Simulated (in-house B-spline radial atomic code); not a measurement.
# Pt²⁸⁺: ionisation energy by several methods

Wanted: one ionisation energy, Pt²⁸⁺ to configuration [Kr] 4d10 4f3, up the ladder of functionals.

Method: scalar-relativistic (X2C), several functionals, spin-polarised; spherical all-electron atom at the radial basis limit. Code: in-house B-spline radial atomic code version 1.

### 1 Starting point

```
element       : platinum (Z = 78)
charge        : +28
electrons     : 50
configuration : [Kr] 4d10 4f4
nucleus       : Fermi, rms radius 5.427 fm
```

The outer shells:

[Kr] 4d10 4f4
```
[Kr] core
4d [↑↓][↑↓][↑↓][↑↓][↑↓]
4f [↑ ][↑ ][↑ ][↑ ][  ][  ][  ]
```

Where spins are not typed, each open shell is filled with up spins first.

### 2 revTPSS, a meta-GGA

The run's settings:

```ini
Z = 78
electrons = 50.0
configuration = [Kr] 4d10 4f4
hamiltonian = x2c
method = revtpss,revtpss
spin_polarised = True
nucleus = fermi
rms_radius = 5.427
mass_number = 195
atomic_mass = 194.964794325
speed_of_light = 137.035999084
```

Results of the run (chosen fields of its result record, rounded):

```text
{
  "status": "converged",
  "scf [iteration, energy, orbital gradient]": [
    [1, -18042.3576673, 0.129],
    [2, -18042.3612565, 0.00202],
    [3, -18042.3612689, 0.000804],
    [4, -18042.3612702, 0.000343],
    [5, -18042.3612703, 6.24e-05],
    [6, -18042.3612704, 7.5e-06],
    [7, -18042.3612704, 6.81e-07]
  ],
  "energy [hartree]": {"total": -18042.3612704, "kinetic": 20704.5123173, "nuclear": -43604.5707331, "coulomb": 5179.31852267, "xc": -321.62137726},
  "orbitals [hartree, bohr; first row names the columns]": [
    ["name", "occ", "eps", "<r>", "<r^2>", "<1/r>", "r_max"],
    ["1s up", 1.0, -2908.1172, 0.01631, 0.00037506, 104.13, 0.0096368],
    ["1s down", 1.0, -2908.1178, 0.01631, 0.00037506, 104.13, 0.0096368],
    ["2s up", 1.0, -539.53292, 0.071512, 0.0061174, 24.42, 0.061031],
    ["2s down", 1.0, -539.52864, 0.071511, 0.0061172, 24.421, 0.061031],
    ["2p up", 3.0, -473.9412, 0.06463, 0.0051234, 19.969, 0.049943],
    ["2p down", 3.0, -473.93749, 0.064628, 0.0051231, 19.97, 0.049943],
    ["3s up", 1.0, -153.60668, 0.18613, 0.039745, 8.79, 0.17263],
    ["3s down", 1.0, -153.46164, 0.18597, 0.039678, 8.8007, 0.17253],
    ["3p up", 3.0, -134.36997, 0.18678, 0.040537, 7.6131, 0.17126],
    ["3p down", 3.0, -134.21328, 0.18659, 0.040457, 7.6223, 0.17113],
    ["3d up", 5.0, -112.74116, 0.16989, 0.033757, 7.0516, 0.13973],
    ["3d down", 5.0, -112.61068, 0.16968, 0.03367, 7.0591, 0.13962],
    ["4s up", 1.0, -58.024352, 0.3978, 0.17822, 3.8472, 0.38218],
    ["4s down", 1.0, -57.767535, 0.39826, 0.1786, 3.8385, 0.38229],
    ["4p up", 3.0, -51.318837, 0.41567, 0.19571, 3.4154, 0.39764],
    ["4p down", 3.0, -51.069172, 0.41622, 0.1962, 3.4078, 0.39773],
    ["4d up", 5.0, -43.089898, 0.4252, 0.20707, 3.1155, 0.39887],
    ["4d down", 5.0, -42.831421, 0.42605, 0.20788, 3.1072, 0.39903],
    ["4f up", 4.0, -34.408433, 0.41099, 0.19391, 2.8419, 0.34478]
  ],
  "sum_r [bohr^k]": {"-1": 581.4115, "1": 12.94547, "2": 5.086212},
  "radius_at_0.001 [bohr]": 1.231,
  "radius_enclosing [bohr]": {"0.5": 0.2105, "0.9": 0.5177, "0.99": 0.7445},
  "slater [hartree]": {
    "F0(4d up,4d up)": 2.1107,
    "F2(4d up,4d up)": 1.078,
    "F4(4d up,4d up)": 0.73099,
    "F0(4d up,4d down)": 2.1086,
    "F2(4d up,4d down)": 1.0773,
    "F4(4d up,4d down)": 0.73046,
    "F0(4d up,4f up)": 2.1378,
    "F2(4d up,4f up)": 1.0721,
    "F4(4d up,4f up)": 0.69822,
    "G1(4d up,4f up)": 1.1501,
    "G3(4d up,4f up)": 0.77761,
    "G5(4d up,4f up)": 0.56664,
    "F0(4d down,4d down)": 2.1065,
    "F2(4d down,4d down)": 1.0766,
    "F4(4d down,4d down)": 0.72993,
    "F0(4d down,4f up)": 2.1357,
    "F2(4d down,4f up)": 1.0713,
    "F4(4d down,4f up)": 0.69767,
    "F0(4f up,4f up)": 2.2015,
    "F2(4f up,4f up)": 1.1599,
    "F4(4f up,4f up)": 0.75531,
    "F6(4f up,4f up)": 0.55209
  },
  "ionisation_energy [hartree]": 35.380615
}
```

It took 0.62 s on 1 thread, shared host.

The run also solves the next ion with the same method; the record keeps the difference, ionisation_energy. radius_at_0.001 is where the density falls to 0.001 electrons per bohr³. Meta-GGA runs start from a PBE run whose iterations are not counted.

Radial density 4πr²n(r) and radial functions P(r) = rR(r):

```
r (bohr)      4πr²n  4d down   4f up
 0.00135      23.24   0.0001  0.0000
 0.00195      35.77   0.0002  0.0000
 0.00282      53.01   0.0005  0.0000
 0.00408      74.23   0.0013  0.0000
 0.00590      95.71   0.0034  0.0000
 0.00853      110.1   0.0090  0.0001
  0.0123      110.0   0.0228  0.0004
  0.0178      98.28   0.0568  0.0013
  0.0258      97.74   0.1344  0.0049
  0.0373      125.7   0.2919  0.0170
  0.0539      146.0   0.5611  0.0543
  0.0780      121.8   0.8983  0.1572
   0.113      120.6   1.0569  0.3970
   0.163      128.3   0.6139  0.8259
   0.236      70.86  -0.5511  1.3632
   0.341      69.40  -1.6139  1.6540
   0.493      50.13  -1.5329  1.3468
   0.713      8.348  -0.6601  0.6430
    1.03     0.2350  -0.1101  0.1432
    1.49  0.0006573  -0.0048  0.0101
```

Clear maxima of the radial density (full grid of the record): 0.010, 0.054, 0.14, 0.34 bohr.

X-ray form factor of the spherical density:

```
sinθ/λ (1/Å)  f (electrons)
           0         50.000
         0.1         49.627
         0.2         48.535
         0.3         46.798
         0.4         44.530
         0.6         38.971
         0.8         33.025
           1         27.631
         1.4         20.059
         1.8         16.102
         2.5         12.130
           4          6.373
           6          4.186
```

### 3 BP86, a GGA

Settings: those of step 2 with these lines changed.

```diff
@@ -4,3 +4,3 @@
 hamiltonian = x2c
-method = revtpss,revtpss
+method = b88,p86
 spin_polarised = True
```

Results of the run:

```text
{
  "status": "converged",
  "iterations": 9,
  "energy [hartree]": {"total": -18046.5573644, "kinetic": 20711.3492491, "nuclear": -43612.3614179, "coulomb": 5180.31991463, "xc": -325.865110234},
  "orbitals [hartree, bohr; first row names the columns]": [
    ["name", "occ", "eps", "<r>"],
    ["1s up", 1.0, -2906.6641, 0.016314],
    ["1s down", 1.0, -2906.6647, 0.016314],
    ["2s up", 1.0, -539.35523, 0.071523],
    ["2s down", 1.0, -539.34949, 0.071521],
    ["2p up", 3.0, -473.9874, 0.064616],
    ["2p down", 3.0, -473.98308, 0.064613],
    ["3s up", 1.0, -153.52202, 0.18618],
    ["3s down", 1.0, -153.35066, 0.18604],
    ["3p up", 3.0, -134.35662, 0.18677],
    ["3p down", 3.0, -134.18429, 0.18661],
    ["3d up", 5.0, -112.74992, 0.16985],
    ["3d down", 5.0, -112.61788, 0.16965],
    ["4s up", 1.0, -57.956323, 0.39764],
    ["4s down", 1.0, -57.700454, 0.39806],
    ["4p up", 3.0, -51.277278, 0.41554],
    ["4p down", 3.0, -51.033574, 0.41608],
    ["4d up", 5.0, -43.077963, 0.42514],
    ["4d down", 5.0, -42.837162, 0.42594],
    ["4f up", 4.0, -34.426303, 0.41098]
  ],
  "sum_r [bohr^k]": {"-1": 581.5226, "1": 12.94311, "2": 5.08443},
  "ionisation_energy [hartree]": 35.4006256
}
```

It took 0.61 s on 1 thread, shared host.

### 4 PW91, a GGA

Settings: those of step 3 with these lines changed.

```diff
@@ -4,3 +4,3 @@
 hamiltonian = x2c
-method = b88,p86
+method = pw91,pw91
 spin_polarised = True
```

Results of the run:

```text
{
  "status": "converged",
  "iterations": 9,
  "energy [hartree]": {"total": -18046.0444813, "kinetic": 20710.4122616, "nuclear": -43611.2412795, "coulomb": 5180.123508, "xc": -325.338971363},
  "orbitals [hartree, bohr; first row names the columns]": [
    ["name", "occ", "eps", "<r>"],
    ["1s up", 1.0, -2906.5473, 0.016315],
    ["1s down", 1.0, -2906.5479, 0.016315],
    ["2s up", 1.0, -539.35244, 0.071525],
    ["2s down", 1.0, -539.34636, 0.071523],
    ["2p up", 3.0, -473.99408, 0.064617],
    ["2p down", 3.0, -473.98952, 0.064615],
    ["3s up", 1.0, -153.52093, 0.18619],
    ["3s down", 1.0, -153.34761, 0.18606],
    ["3p up", 3.0, -134.35974, 0.18678],
    ["3p down", 3.0, -134.18545, 0.18661],
    ["3d up", 5.0, -112.75874, 0.16985],
    ["3d down", 5.0, -112.62505, 0.16965],
    ["4s up", 1.0, -57.95493, 0.39765],
    ["4s down", 1.0, -57.694938, 0.39807],
    ["4p up", 3.0, -51.277041, 0.41556],
    ["4p down", 3.0, -51.029208, 0.41611],
    ["4d up", 5.0, -43.081254, 0.4252],
    ["4d down", 5.0, -42.836607, 0.42603],
    ["4f up", 4.0, -34.432355, 0.41114]
  ],
  "sum_r [bohr^k]": {"-1": 581.5059, "1": 12.94482, "2": 5.086807},
  "ionisation_energy [hartree]": 35.4065077
}
```

Wall time 0.37 s (1 thread, shared host).

### 5 BLYP, a GGA

Settings: those of step 4 with these lines changed.

```diff
@@ -4,3 +4,3 @@
 hamiltonian = x2c
-method = pw91,pw91
+method = b88,lyp
 spin_polarised = True
```

Results of the run:

```text
{
  "status": "converged",
  "iterations": 9,
  "energy [hartree]": {"total": -18045.6198999, "kinetic": 20710.6107581, "nuclear": -43611.2443497, "coulomb": 5179.91916626, "xc": -324.905474603},
  "orbitals [hartree, bohr; first row names the columns]": [
    ["name", "occ", "eps", "<r>"],
    ["1s up", 1.0, -2906.581, 0.016314],
    ["1s down", 1.0, -2906.5816, 0.016314],
    ["2s up", 1.0, -539.34488, 0.071525],
    ["2s down", 1.0, -539.33904, 0.071523],
    ["2p up", 3.0, -473.98364, 0.064617],
    ["2p down", 3.0, -473.97925, 0.064615],
    ["3s up", 1.0, -153.49884, 0.1862],
    ["3s down", 1.0, -153.32594, 0.18606],
    ["3p up", 3.0, -134.33804, 0.18679],
    ["3p down", 3.0, -134.16414, 0.18662],
    ["3d up", 5.0, -112.73834, 0.16985],
    ["3d down", 5.0, -112.60495, 0.16965],
    ["4s up", 1.0, -57.930326, 0.39767],
    ["4s down", 1.0, -57.666883, 0.39808],
    ["4p up", 3.0, -51.253049, 0.41561],
    ["4p down", 3.0, -51.001646, 0.41614],
    ["4d up", 5.0, -43.059908, 0.42528],
    ["4d down", 5.0, -42.811571, 0.42607],
    ["4f up", 4.0, -34.413175, 0.41126]
  ],
  "sum_r [bohr^k]": {"-1": 581.5074, "1": 12.94618, "2": 5.08844},
  "ionisation_energy [hartree]": 35.3872989
}
```

Run time: 0.37 s. Hardware: 1 thread, shared host.

### 6 The ladder

| method | rung | total energy (hartree) | ΔSCF (eV) | −ε highest (eV) | ΔSCF less tabulated (eV) |
| --- | --- | --- | --- | --- | --- |
| BP86 | GGA | -18046.5574 | 963.30 | 936.79 (4f up) | -16.70 |
| PW91 | GGA | -18046.0445 | 963.46 | 936.95 (4f up) | -16.54 |
| BLYP | GGA | -18045.6199 | 962.94 | 936.43 (4f up) | -17.06 |
| revTPSS | meta-GGA | -18042.3613 | 962.76 | 936.30 (4f up) | -17.24 |

Against the tabulated ionisation energy, 980 ± 50 eV (tabulated theoretical; NIST Atomic Spectra Database), the best here is PW91 (-16.54 eV) and the worst revTPSS (-17.24 eV, or 1.8 %). The table's own uncertainty is as large as these misses, so the order means little. All methods miss on the same side by much the same amount, which points to something that they share. Relativistic terms that these runs lack can be as large as the gaps between close methods, so the nearest may be so by luck. Spin-orbit coupling is left out. Open shells are averaged (over orientations, and over spins where the run is restricted), while tables refer to the lowest levels.

Members of this set that are not shown: 1 did not converge; 2 used exact exchange with fractional occupations of an open shell, which is unsound here.

Cost against accuracy (CPU time on one thread of a shared host; * marks runs that also wrote radial tables):

| method | CPU time | miss (eV) |
| --- | --- | --- |
| PW91 | 0.37 s | -16.54 |
| BLYP | 0.37 s | -17.06 |
| BP86* | 0.61 s | -16.70 |
| revTPSS* | 0.62 s | -17.24 |
